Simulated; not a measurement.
# N on Ga2Cu (001), part 2 of 3

This session takes Ga2Cu and sets out to compare the adsorption sites of N.

DFT PBEsol, scalar-relativistic, plane waves, PAW. Earlier steps stand in the parts before.

### 3 N put at a bridge (Ga-Ga) site

input.yaml

```yaml
crystal:
  lattice:
    - [2.8040580217, 0.0, 0.0]
    - [0.0, 2.8040580217, 0.0]
    - [0.0, 0.0, 27.9959422133]
  atoms:
    - { symbol: Ga, position: [0.5, 0.5, 0.3036154289] }
    - { symbol: Cu, position: [0.0, 0.0, 0.3617198599] }
    - { symbol: Ga, position: [0.5, 0.5, 0.4198242909] }
    - { symbol: Ga, position: [0.5, 0.5, 0.5104647315] }
    - { symbol: Cu, position: [0.0, 0.0, 0.5671241467] }
    - { symbol: Ga, position: [0.5, 0.5, 0.6326818554] }
    - { symbol: "N", position: [0.0, 0.5, 0.6805459348] }
basis:
  ecutwfc: 420
kpoints:
  mp_grid: { grid: [10, 10, 1] }
hamiltonian:
  xc: pbesol
scf:
  occupations: { method: gaussian, width: 0.1 }
output:
  forces: true
  eigenvalues: true
relax:
  adjacent_minimum: "off"
  f_tol: 0.03
  max_steps: 70
  constraints: [{ sites: [0, 1, 2] }]
efield:
  axis: 3
  dipole_correction: true
```

Standard output:

```text
Warning: RAYON_NUM_THREADS=1 ignored (pool sized by the plan → 1); use --threads N
Engine: dft, x86_64-unknown-linux-gnu
Pseudopotentials: kind: paw
Pseudopotential: Ga, paw, valence charge 13, recommended cutoff 420 eV (normal), Ga.paw
Pseudopotential: Cu, paw, valence charge 19, recommended cutoff 420 eV (normal), Cu.paw
Pseudopotential: N, paw, valence charge 5, recommended cutoff 420 eV (normal), N.paw
Functional definition: PBEsol
  exchange = pbesol_x
  correlation = pbesol_c
Crystal: 7 atoms, lattice volume = 220.125 Å³
Basis set: ecut = 420 eV, 4353 PW (Γ), exchange–correlation on 40×40×384 points (8 copies of the dense FFT grid, shifted against one another)
Bands: 57, of which v1, the nominal top of the filled ones, is band 48 counted from 1 (47 counted from 0)
Symmetry: 4 space group operations
Space group: Pmm2 (ITA 25), of the structure as read, at distance tolerance 6.0e-5 Å
k-points: 36 of 100
Non-local potential: Ga, projectors of the file, l = 0: 2, l = 1: 2, l = 2: 3, l = 3: 1
Non-local potential: Cu, projectors of the file, l = 0: 3, l = 1: 2, l = 2: 3, l = 3: 1
Non-local potential: N, projectors of the file, l = 0: 2, l = 1: 2, l = 2: 1
PAW form: soft (Blöchl's): semilocal exchange-correlation on the pseudo side does not see the compensation charge
PAW frozen core: Ga, regenerated for the run's functional, and the local potential with it (the file was generated under x = pbe(κ = 0.804, μ = 0.2195149727645171), c = pbe(β = 0.06672455060314922))
PAW frozen core: Cu, regenerated for the run's functional, and the local potential with it (the file was generated under x = pbe(κ = 0.804, μ = 0.2195149727645171), c = pbe(β = 0.06672455060314922))
PAW frozen core: N, regenerated for the run's functional, and the local potential with it (the file was generated under x = pbe(κ = 0.804, μ = 0.2195149727645171), c = pbe(β = 0.06672455060314922))
PAW one-centre angular grid: Ga, 590 points (default); XC on 64 Gauss nodes
PAW one-centre angular grid: Cu, 590 points (default); XC on 64 Gauss nodes
PAW one-centre angular grid: N, 110 points (default); XC on 64 Gauss nodes
Initial density: superposition of atomic densities (neutral atoms: chi_scale 0, normalization atom), corrected by the library's trained network
Initial wavefunctions: pseudopotential atomic-orbital guess
Functional: x = pbesol(κ = 0.804, μ = 0.12345679012345678), c = pbesol(β = 0.046)
SCF iter   1: F=—  HF=-28526.093455 eV  |F-HF|=—  |Δ(HF+E_count)|=         —  Δρ=2.79e-2  dr2=2.63e1  ethr=1.77e-3  p=-0.196 e·Å  D=-1.61e-1 V/Å  ΔV_dip=4.51 eV  dr2_dipole=1.42e1  V_vac-E_F(+/−)=8.63/4.13 eV  ⟨swp⟩=10.2  Hψ=9362  notcnv=0  defer=12
efield: sawtooth ramp at fractional position 0.9421 (placed from the atoms, in the widest stretch of the axis that holds none; the zero of the levels goes with the place), width 0.1000; the density the first Hamiltonian is built on has a dipole p = -0.196 e·Å; the dipole correction subtracts the counter field D = -1.61e-1 V/Å, which shifts the + side's vacuum level by +4.51 eV against the − side's; the planar-averaged density in the ramp window peaks in size at 1.8e-5 e/Å³
preconditioner: auto → LDOS  [metal: Δε(μ)=0.030 eV  Ē_g=13.484 eV  σ=0.100 eV  W_gap=0.17  n_scr=48 (ndim 8)  ℏωp=22.2 eV  f_vac=0.524  D(μ)=4.36/eV (n_scr^D=16)  β→1.0]
SCF iter   2: F=—  HF=-28525.752334 eV  |F-HF|=—  |Δ(HF+E_count)|=   3.41e-1  Δρ=1.68e-2  dr2=2.01e0  ethr=1.77e-3  p=-0.156 e·Å  D=-1.29e-1 V/Å  ΔV_dip=3.60 eV  dr2_dipole=8.76e-1  V_vac-E_F(+/−)=8.21/4.61 eV  ⟨swp⟩=2.1  Hψ=3115  notcnv=0  defer=102
SCF iter   3: F=—  HF=-28525.712703 eV  |F-HF|=—  |Δ(HF+E_count)|=   3.96e-2  Δρ=1.21e-2  dr2=5.08e-1  ethr=1.77e-3  p=-0.152 e·Å  D=-1.25e-1 V/Å  ΔV_dip=3.49 eV  dr2_dipole=1.89e-1  V_vac-E_F(+/−)=8.11/4.62 eV  ⟨swp⟩=2.0  Hψ=2686  notcnv=0  defer=102
SCF iter   4: F=—  HF=-28525.673713 eV  |F-HF|=—  |Δ(HF+E_count)|=   3.90e-2  Δρ=1.99e-3  dr2=1.45e-2  ethr=5.35e-4  p=-0.146 e·Å  D=-1.20e-1 V/Å  ΔV_dip=3.36 eV  dr2_dipole=5.72e-3  V_vac-E_F(+/−)=8.06/4.70 eV  ⟨swp⟩=2.1  Hψ=3112  notcnv=0  defer=94
SCF iter   5: F=—  HF=-28525.675559 eV  |F-HF|=—  |Δ(HF+E_count)|=   1.85e-3  Δρ=1.34e-3  dr2=3.03e-3  ethr=1.52e-5  p=-0.146 e·Å  D=-1.20e-1 V/Å  ΔV_dip=3.37 eV  dr2_dipole=2.41e-4  V_vac-E_F(+/−)=8.05/4.68 eV  ⟨swp⟩=2.2  Hψ=2480  notcnv=0  defer=94
SCF iter   6: F=—  HF=-28525.675535 eV  |F-HF|=—  |Δ(HF+E_count)|=   2.39e-5  Δρ=5.84e-4  dr2=8.42e-4  ethr=3.19e-6  p=-0.146 e·Å  D=-1.20e-1 V/Å  ΔV_dip=3.36 eV  dr2_dipole=7.34e-5  V_vac-E_F(+/−)=8.04/4.68 eV  ⟨swp⟩=2.0  Hψ=2505  notcnv=0  defer=94
SCF iter   7: F=—  HF=-28525.675570 eV  |F-HF|=—  |Δ(HF+E_count)|=   3.48e-5  Δρ=1.91e-4  dr2=1.20e-4  ethr=8.86e-7  p=-0.146 e·Å  D=-1.20e-1 V/Å  ΔV_dip=3.35 eV  dr2_dipole=4.53e-6  V_vac-E_F(+/−)=8.03/4.68 eV  ⟨swp⟩=2.0  Hψ=2355  notcnv=0  defer=92
SCF iter   8: F=-28525.675583 eV  HF=-28525.675588 eV  |F-HF|=4.39e-6  |Δ(HF+E_count)|=   1.78e-5  Δρ=7.01e-5  dr2=1.11e-5  ethr=2.37e-8  p=-0.145 e·Å  D=-1.20e-1 V/Å  ΔV_dip=3.35 eV  dr2_dipole=3.73e-7  V_vac-E_F(+/−)=8.03/4.68 eV  ⟨swp⟩=13.7  Hψ=11943  notcnv=0
SCF 1 converged in 8 iterations: F = -28525.675583 eV  dr2 = 1.11e-5
relax step   1: F+E_penalty+E_count = -28525.67558332 eV  Δ(F+E_penalty+E_count) = +0.000e0 eV  max|allowed force component| = 1.324e0 eV/Å  Δτ_max = 0.0000 Å  (8 SCF iters, dr2 threshold 2.25e-5 eV, accepted)
Initial density: handed on by an earlier stage of this run
Initial wavefunctions: those handed on with the density
iter 1 solved again at ethr=1.25e-3 eV; its pass at ethr=3.10e-3 eV (dr2=1.18e0 eV) is discarded
SCF iter   1: F=—  HF=-28525.777348 eV  |F-HF|=—  |Δ(HF+E_count)|=         —  Δρ=1.03e-2  dr2=1.30e0  ethr=1.25e-3  p=-0.145 e·Å  D=-1.20e-1 V/Å  ΔV_dip=3.35 eV  dr2_dipole=6.05e-1  V_vac-E_F(+/−)=8.13/4.78 eV  ⟨swp⟩=1.1  Hψ=6709  notcnv=0  defer=87
efield: sawtooth ramp at fractional position 0.9421 (handed on by an earlier solve), width 0.1000; the density the first Hamiltonian is built on has a dipole p = -0.145 e·Å; the dipole correction subtracts the counter field D = -1.20e-1 V/Å, which shifts the + side's vacuum level by +3.35 eV against the − side's; the planar-averaged density in the ramp window peaks in size at 7.6e-6 e/Å³
preconditioner: auto → LDOS  [metal: Δε(μ)=0.035 eV  Ē_g=13.563 eV  σ=0.100 eV  W_gap=0.20  n_scr=48 (ndim 8)  ℏωp=22.2 eV  f_vac=0.528  D(μ)=3.56/eV (n_scr^D=14)  β→1.0]
SCF iter   2: F=—  HF=-28525.748696 eV  |F-HF|=—  |Δ(HF+E_count)|=   2.87e-2  Δρ=4.31e-3  dr2=1.04e-1  ethr=1.25e-3  p=-0.147 e·Å  D=-1.21e-1 V/Å  ΔV_dip=3.39 eV  dr2_dipole=4.65e-2  V_vac-E_F(+/−)=8.03/4.65 eV  ⟨swp⟩=2.0  Hψ=2216  notcnv=0  defer=87
SCF iter   3: F=—  HF=-28525.744998 eV  |F-HF|=—  |Δ(HF+E_count)|=   3.70e-3  Δρ=1.63e-3  dr2=1.15e-2  ethr=1.09e-4  p=-0.147 e·Å  D=-1.21e-1 V/Å  ΔV_dip=3.38 eV  dr2_dipole=2.61e-3  V_vac-E_F(+/−)=8.06/4.69 eV  ⟨swp⟩=2.0  Hψ=3258  notcnv=0  defer=87
SCF iter   4: F=—  HF=-28525.744319 eV  |F-HF|=—  |Δ(HF+E_count)|=   6.80e-4  Δρ=5.79e-4  dr2=1.21e-3  ethr=1.21e-5  p=-0.146 e·Å  D=-1.20e-1 V/Å  ΔV_dip=3.35 eV  dr2_dipole=2.16e-4  V_vac-E_F(+/−)=8.04/4.69 eV  ⟨swp⟩=1.9  Hψ=2999  notcnv=0  defer=89
SCF iter   5: F=—  HF=-28525.744267 eV  |F-HF|=—  |Δ(HF+E_count)|=   5.19e-5  Δρ=3.35e-4  dr2=2.07e-4  ethr=1.28e-6  p=-0.145 e·Å  D=-1.19e-1 V/Å  ΔV_dip=3.34 eV  dr2_dipole=9.22e-6  V_vac-E_F(+/−)=8.03/4.69 eV  ⟨swp⟩=2.2  Hψ=2633  notcnv=0  defer=89
SCF iter   6: F=-28525.744277 eV  HF=-28525.744291 eV  |F-HF|=1.37e-5  |Δ(HF+E_count)|=   2.44e-5  Δρ=6.13e-5  dr2=1.47e-5  ethr=1.05e-7  p=-0.145 e·Å  D=-1.19e-1 V/Å  ΔV_dip=3.33 eV  dr2_dipole=7.94e-6  V_vac-E_F(+/−)=8.02/4.69 eV  ⟨swp⟩=12.7  Hψ=10959  notcnv=0
SCF 2 converged in 6 iterations: F = -28525.744277 eV  dr2 = 1.47e-5
relax step   2: F+E_penalty+E_count = -28525.74427738 eV  Δ(F+E_penalty+E_count) = -6.869e-2 eV  max|allowed force component| = 1.051e0 eV/Å  Δτ_max = 0.1182 Å  (6 SCF iters, dr2 threshold 1.00e-4 eV, accepted)
SCF iter   1: F=—  HF=-28526.012025 eV  |F-HF|=—  |Δ(HF+E_count)|=         —  Δρ=2.15e-2  dr2=5.43e0  ethr=3.10e-3  p=-0.145 e·Å  D=-1.19e-1 V/Å  ΔV_dip=3.33 eV  dr2_dipole=2.28e0  V_vac-E_F(+/−)=8.22/4.89 eV  ⟨swp⟩=3.7  Hψ=5037  notcnv=0  defer=68
efield: sawtooth ramp at fractional position 0.9421 (handed on by an earlier solve), width 0.1000; the density the first Hamiltonian is built on has a dipole p = -0.145 e·Å; the dipole correction subtracts the counter field D = -1.19e-1 V/Å, which shifts the + side's vacuum level by +3.33 eV against the − side's; the planar-averaged density in the ramp window peaks in size at 6.1e-6 e/Å³
preconditioner: auto → LDOS  [metal: Δε(μ)=0.053 eV  Ē_g=13.676 eV  σ=0.100 eV  W_gap=0.29  n_scr=48 (ndim 8)  ℏωp=22.2 eV  f_vac=0.533  D(μ)=2.84/eV (n_scr^D=12)  β→1.0]
SCF iter   2: F=—  HF=-28525.809065 eV  |F-HF|=—  |Δ(HF+E_count)|=   2.03e-1  Δρ=8.24e-3  dr2=3.18e-1  ethr=3.10e-3  p=-0.139 e·Å  D=-1.14e-1 V/Å  ΔV_dip=3.19 eV  dr2_dipole=1.59e-1  V_vac-E_F(+/−)=7.84/4.65 eV  ⟨swp⟩=2.1  Hψ=2725  notcnv=0  defer=102
SCF iter   3: F=—  HF=-28525.823751 eV  |F-HF|=—  |Δ(HF+E_count)|=   1.47e-2  Δρ=4.89e-3  dr2=2.25e-1  ethr=3.35e-4  p=-0.136 e·Å  D=-1.12e-1 V/Å  ΔV_dip=3.14 eV  dr2_dipole=8.58e-2  V_vac-E_F(+/−)=7.87/4.73 eV  ⟨swp⟩=2.1  Hψ=3714  notcnv=0  defer=112
SCF iter   4: F=—  HF=-28525.818893 eV  |F-HF|=—  |Δ(HF+E_count)|=   4.86e-3  Δρ=3.62e-3  dr2=5.13e-2  ethr=2.37e-4  p=-0.135 e·Å  D=-1.11e-1 V/Å  ΔV_dip=3.11 eV  dr2_dipole=1.18e-2  V_vac-E_F(+/−)=7.83/4.72 eV  ⟨swp⟩=2.0  Hψ=2695  notcnv=0  defer=111
SCF iter   5: F=—  HF=-28525.815239 eV  |F-HF|=—  |Δ(HF+E_count)|=   3.65e-3  Δρ=5.06e-4  dr2=1.76e-3  ethr=5.40e-5  p=-0.135 e·Å  D=-1.11e-1 V/Å  ΔV_dip=3.10 eV  dr2_dipole=9.23e-4  V_vac-E_F(+/−)=7.81/4.71 eV  ⟨swp⟩=2.0  Hψ=2767  notcnv=0  defer=107
SCF iter   6: F=—  HF=-28525.815476 eV  |F-HF|=—  |Δ(HF+E_count)|=   2.37e-4  Δρ=2.70e-4  dr2=2.74e-4  ethr=1.86e-6  p=-0.134 e·Å  D=-1.10e-1 V/Å  ΔV_dip=3.08 eV  dr2_dipole=6.87e-5  V_vac-E_F(+/−)=7.79/4.71 eV  ⟨swp⟩=2.1  Hψ=3370  notcnv=0  defer=106
SCF iter   7: F=-28525.815531 eV  HF=-28525.815549 eV  |F-HF|=1.80e-5  |Δ(HF+E_count)|=   7.27e-5  Δρ=7.95e-5  dr2=2.79e-5  ethr=7.26e-8  p=-0.133 e·Å  D=-1.10e-1 V/Å  ΔV_dip=3.07 eV  dr2_dipole=1.79e-6  V_vac-E_F(+/−)=7.78/4.71 eV  ⟨swp⟩=13.4  Hψ=11641  notcnv=0
SCF 3 converged in 7 iterations: F = -28525.815531 eV  dr2 = 2.79e-5
relax step   3: F+E_penalty+E_count = -28525.81553060 eV  Δ(F+E_penalty+E_count) = -7.125e-2 eV  max|allowed force component| = 3.381e-1 eV/Å  Δτ_max = 0.1893 Å  (7 SCF iters, dr2 threshold 6.90e-5 eV, accepted)
[... 10 lines left out ...]
relax step   4: F+E_penalty+E_count = -28525.82241470 eV  Δ(F+E_penalty+E_count) = -6.884e-3 eV  max|allowed force component| = 4.006e-2 eV/Å  Δτ_max = 0.0253 Å  (7 SCF iters, dr2 threshold 1.18e-5 eV, accepted)
SCF iter   1: F=—  HF=-28525.822800 eV  |F-HF|=—  |Δ(HF+E_count)|=         —  Δρ=7.69e-4  dr2=5.20e-3  ethr=3.60e-4  p=-0.136 e·Å  D=-1.12e-1 V/Å  ΔV_dip=3.14 eV  dr2_dipole=1.99e-3  V_vac-E_F(+/−)=7.83/4.70 eV  ⟨swp⟩=2.0  Hψ=2853  notcnv=0  defer=99
efield: sawtooth ramp at fractional position 0.9421 (handed on by an earlier solve), width 0.1000; the density the first Hamiltonian is built on has a dipole p = -0.136 e·Å; the dipole correction subtracts the counter field D = -1.12e-1 V/Å, which shifts the + side's vacuum level by +3.14 eV against the − side's; the planar-averaged density in the ramp window peaks in size at 6.4e-6 e/Å³
preconditioner: auto → LDOS  [metal: Δε(μ)=0.010 eV  Ē_g=13.649 eV  σ=0.100 eV  W_gap=0.06  n_scr=48 (ndim 8)  ℏωp=22.2 eV  f_vac=0.534  D(μ)=3.94/eV (n_scr^D=16)  β→1.0]
SCF iter   2: F=—  HF=-28525.822570 eV  |F-HF|=—  |Δ(HF+E_count)|=   2.30e-4  Δρ=3.80e-4  dr2=4.66e-4  ethr=5.47e-6  p=-0.137 e·Å  D=-1.12e-1 V/Å  ΔV_dip=3.14 eV  dr2_dipole=5.63e-5  V_vac-E_F(+/−)=7.85/4.70 eV  ⟨swp⟩=1.8  Hψ=2593  notcnv=0  defer=108
SCF iter   3: F=—  HF=-28525.822709 eV  |F-HF|=—  |Δ(HF+E_count)|=   1.39e-4  Δρ=7.31e-4  dr2=7.22e-4  ethr=4.91e-7  p=-0.136 e·Å  D=-1.12e-1 V/Å  ΔV_dip=3.14 eV  dr2_dipole=8.25e-6  V_vac-E_F(+/−)=7.84/4.70 eV  ⟨swp⟩=2.9  Hψ=4000  notcnv=0  defer=108
SCF iter   4: F=—  HF=-28525.822564 eV  |F-HF|=—  |Δ(HF+E_count)|=   1.45e-4  Δρ=2.55e-4  dr2=1.00e-4  ethr=4.91e-7  p=-0.137 e·Å  D=-1.12e-1 V/Å  ΔV_dip=3.14 eV  dr2_dipole=7.91e-9  V_vac-E_F(+/−)=7.84/4.70 eV  ⟨swp⟩=2.2  Hψ=3724  notcnv=0  defer=108
SCF iter   5: F=—  HF=-28525.822551 eV  |F-HF|=—  |Δ(HF+E_count)|=   1.32e-5  Δρ=4.76e-5  dr2=5.12e-6  ethr=1.05e-7  p=-0.137 e·Å  D=-1.12e-1 V/Å  ΔV_dip=3.14 eV  dr2_dipole=8.16e-8  V_vac-E_F(+/−)=7.84/4.70 eV  ⟨swp⟩=2.5  Hψ=3177  notcnv=0  defer=108
SCF iter   6: F=—  HF=-28525.822569 eV  |F-HF|=—  |Δ(HF+E_count)|=   1.79e-5  Δρ=2.17e-5  dr2=1.20e-6  ethr=5.39e-9  p=-0.137 e·Å  D=-1.12e-1 V/Å  ΔV_dip=3.14 eV  dr2_dipole=4.65e-12  V_vac-E_F(+/−)=7.84/4.70 eV  ⟨swp⟩=2.0  Hψ=3526  notcnv=0  defer=108
iter 7 did not close the SCF: its close was put off until two iterations running show no level that it waits for move by more than its bar (scf_convergence_deferred on its scf_iter line)
SCF iter   7: F=-28525.822569 eV  HF=-28525.822569 eV  |F-HF|=1.77e-8  |Δ(HF+E_count)|=   3.57e-7  Δρ=6.37e-6  dr2=9.59e-8  ethr=1.05e-10  p=-0.137 e·Å  D=-1.12e-1 V/Å  ΔV_dip=3.14 eV  dr2_dipole=8.43e-9  V_vac-E_F(+/−)=7.84/4.70 eV  ⟨swp⟩=10.9  Hψ=11945  notcnv=0
iter 8 did not close the SCF: its close was put off until two iterations running show no level that it waits for move by more than its bar (scf_convergence_deferred on its scf_iter line)
SCF iter   8: F=-28525.822569 eV  HF=-28525.822569 eV  |F-HF|=3.07e-8  |Δ(HF+E_count)|=   4.39e-8  Δρ=2.63e-6  dr2=8.91e-9  ethr=1.01e-10  p=-0.137 e·Å  D=-1.12e-1 V/Å  ΔV_dip=3.14 eV  dr2_dipole=1.38e-12  V_vac-E_F(+/−)=7.85/4.70 eV  ⟨swp⟩=5.8  Hψ=9043  notcnv=0
SCF iter   9: F=-28525.822569 eV  HF=-28525.822569 eV  |F-HF|=1.96e-8  |Δ(HF+E_count)|=   1.82e-8  Δρ=1.03e-6  dr2=1.42e-9  ethr=9.38e-12  p=-0.137 e·Å  D=-1.12e-1 V/Å  ΔV_dip=3.14 eV  dr2_dipole=3.64e-13  V_vac-E_F(+/−)=7.85/4.70 eV  ⟨swp⟩=3.5  Hψ=7568  notcnv=0
SCF 5 converged in 9 iterations: F = -28525.822569 eV  dr2 = 1.42e-9
relax step   5: F+E_penalty+E_count = -28525.82256910 eV  Δ(F+E_penalty+E_count) = -1.544e-4 eV  max|allowed force component| = 4.287e-3 eV/Å  Δτ_max = 0.0075 Å  (9 SCF iters, accepted)
SCF converged after 9 iterations
Free energy (F): -28525.822569 eV
Harris-Foulkes:  -28525.822569 eV  (|F-HF|=1.96e-8)
Internal energy: -28525.802819 eV  (E = F + TS)
E sigma→0 (E₀):  -28525.812694 eV
Entropy (-TS):   -0.019750 eV (-2.821 meV/atom)
Fermi energy:    1.860407 eV
Dipole field:    D = -0.112326 V/Å  (p = -0.136643 e·Å, saw-weighted, corrected)
Work function:   Φ+ = 7.8452 eV   Φ− = 4.7006 eV
Levels:          The Fermi level and band energies are counted from a zero that moves with the ramp; work functions are not
--- Per-component energies (eV) ---
  E_band       = -1886.277704
  E_kinetic    = 1190.972547
  E_local      = -183829.414921  (includes V_loc(G=0)·N_el)
  E_nonlocal   = 2530.775725
  E_hartree    = 90659.446349
  E_xc         = -512.557334
  E_vxc        = -539.972032  (∫ρ·V_xc dr)
  E_paw        = -11166.706451  (= ΣΔE_a)
  E_vpaw       = -2552.649331  (= ΣTr[D̂ρ^β])
  E_aug_tail   = 0.000054  (compensation charges beyond the density's cutoff)
  E_efield     = 0.007674  (sawtooth field / dipole correction)
  E_vefield    = -4.891600  (∫n·V_field dr)
  E_ewald      = 72597.781124
  E_core_change = 3.892414  (= ΣΔE_core)
  E_smearing   = -0.019750  (= −TS)
  E_closure    = -0.000000  (closes the sum)
  Σ components = -28525.822569   (vs F -28525.822569, Δ=0.00e0)
--- Forces (eV/Å), atoms counted from 1 ---
  atom   1  Ga     0.00000000     0.00000000    -0.53422329
  atom   2  Cu     0.00000000     0.00000000     0.56451479
  atom   3  Ga     0.00000000     0.00000000    -0.02697492
  atom   4  Ga     0.00000000     0.00000000    -0.00428687
  atom   5  Cu     0.00000000     0.00000000    -0.00042112
  atom   6  Ga     0.00000000     0.00000000     0.00167594
  atom   7  N      0.00000000     0.00000000    -0.00029734
  max |Σ_I F_I| component: 1.28e-5 eV/Å
--- Band table (eV; the first three rows and the last of 36) ---
  k-point 0: bands = ["-111.2661", "-111.2431", "-68.8160", "-68.7919", "-68.7722", "-68.7577", "-68.7576", "-68.7461", "-14.0601", "-13.3450", "-13.3313", "-13.2976", "-13.2028", "-13.0886", "-13.0456", "-13.0379", "-13.0316", "-12.9299", "-12.9057", "-12.9002", "-12.8994", "-12.8832", "-12.8819", "-12.7997", "-12.5399", "-12.5134", "-12.3704", "-12.2622", "-11.9405", "-9.4629", "-8.6848", "-7.0502", "-5.3581", "-3.2031", "-2.4574", "-2.4422", "-2.4185", "-1.6078", "-1.5695", "-1.5690", "-1.5618", "-1.2329", "-1.2172", "-1.1350", "0.4518", "1.4477", "1.5303", "2.2610", "4.8260", "6.3387", "7.5620", "8.0977", "8.8060", "8.8152", "9.3916", "9.5895", "9.6320"]
  k-point 1: bands = ["-111.2660", "-111.2430", "-68.8159", "-68.7918", "-68.7720", "-68.7594", "-68.7575", "-68.7479", "-14.0217", "-13.3278", "-13.3167", "-13.2765", "-13.1829", "-13.0734", "-13.0669", "-13.0364", "-13.0144", "-12.9420", "-12.9232", "-12.9114", "-12.8991", "-12.8990", "-12.8803", "-12.8113", "-12.5144", "-12.5115", "-12.3896", "-12.2741", "-11.8636", "-9.2674", "-8.4907", "-6.8811", "-5.2250", "-3.0916", "-2.4249", "-2.4138", "-2.3589", "-1.6648", "-1.5945", "-1.5854", "-1.5568", "-1.2801", "-1.2639", "-1.0283", "0.5775", "1.4282", "1.5744", "1.9415", "5.0129", "6.5263", "6.8358", "7.5821", "7.8305", "8.3290", "9.0525", "9.1937", "9.5728"]
  k-point 2: bands = ["-111.2657", "-111.2427", "-68.8155", "-68.7914", "-68.7716", "-68.7641", "-68.7572", "-68.7526", "-13.9247", "-13.3183", "-13.2489", "-13.2268", "-13.1470", "-13.1221", "-13.0324", "-13.0194", "-12.9732", "-12.9727", "-12.9602", "-12.9414", "-12.9349", "-12.8968", "-12.8764", "-12.8415", "-12.5065", "-12.4618", "-12.4382", "-12.3052", "-11.6248", "-8.6821", "-7.9127", "-6.3815", "-4.8527", "-2.8096", "-2.3691", "-2.3289", "-2.2166", "-1.8321", "-1.6288", "-1.5603", "-1.5239", "-1.3996", "-1.3820", "-0.7884", "0.4027", "1.0354", "1.6904", "2.1798", "3.9629", "4.7537", "5.5003", "6.2552", "7.0948", "7.8136", "8.4275", "9.0516", "9.7382"]
  k-point 35: bands = ["-111.2638", "-111.2407", "-68.8129", "-68.8090", "-68.7748", "-68.7748", "-68.7690", "-68.7632", "-13.5950", "-13.2711", "-13.2206", "-13.2171", "-13.2092", "-13.1720", "-13.1270", "-13.0428", "-13.0389", "-13.0194", "-13.0161", "-12.8696", "-12.7999", "-12.7730", "-12.7639", "-12.6711", "-12.6580", "-12.4995", "-12.3778", "-12.1154", "-9.3881", "-3.7402", "-3.7059", "-2.7282", "-2.6237", "-2.5989", "-2.5363", "-2.4671", "-1.6208", "-1.5632", "-0.8570", "-0.8534", "-0.2055", "-0.0778", "0.0106", "0.0232", "0.1867", "0.4687", "1.6285", "2.1260", "2.8522", "3.0899", "3.4191", "3.8844", "4.3118", "4.3575", "4.7874", "5.9664", "6.0475"]
--- Relaxed structure (5 steps of the walk, 5 accepted, 0 SCFs on fresh bases) ---
  F+E_penalty+E_count = -28525.82256910 eV   max|allowed force component| = 4.287e-3 eV/Å
  atoms:
    - { symbol: Ga, position: [0.5, 0.5, 0.30361542889999993] }
    - { symbol: Cu, position: [0.0, 0.0, 0.3617198599] }
    - { symbol: Ga, position: [0.5, 0.5, 0.4198242909] }
    - { symbol: Ga, position: [0.5, 0.5, 0.5093995172739577] }
    - { symbol: Cu, position: [0.0, 0.0, 0.56614297699303] }
    - { symbol: Ga, position: [0.5, 0.5, 0.6291412671370025] }
    - { symbol: N, position: [0.0, 0.5, 0.670424231208319] }
```

Run time: 3.9 min. Hardware: 1 thread of an x86-64 CPU, shared host; peak memory 0.69 GiB.

Relaxation path:

| step | E - E(step 1) (eV/cell) | largest force component (eV/Å) |
| --- | --- | --- |
| 1 | 0.0000 | 1.3244 |
| 2 | -0.0687 | 1.0507 |
| 3 | -0.1399 | 0.3381 |
| 4 | -0.1468 | 0.0401 |
| 5 | -0.1470 | 0.0043 |

Step 1 is the start.

Read from this run: work function 7.85 eV (top face), 4.70 eV (bottom face); dipole along +c -0.137 e·Å per cell.

(Continued in part 3 of 3.)
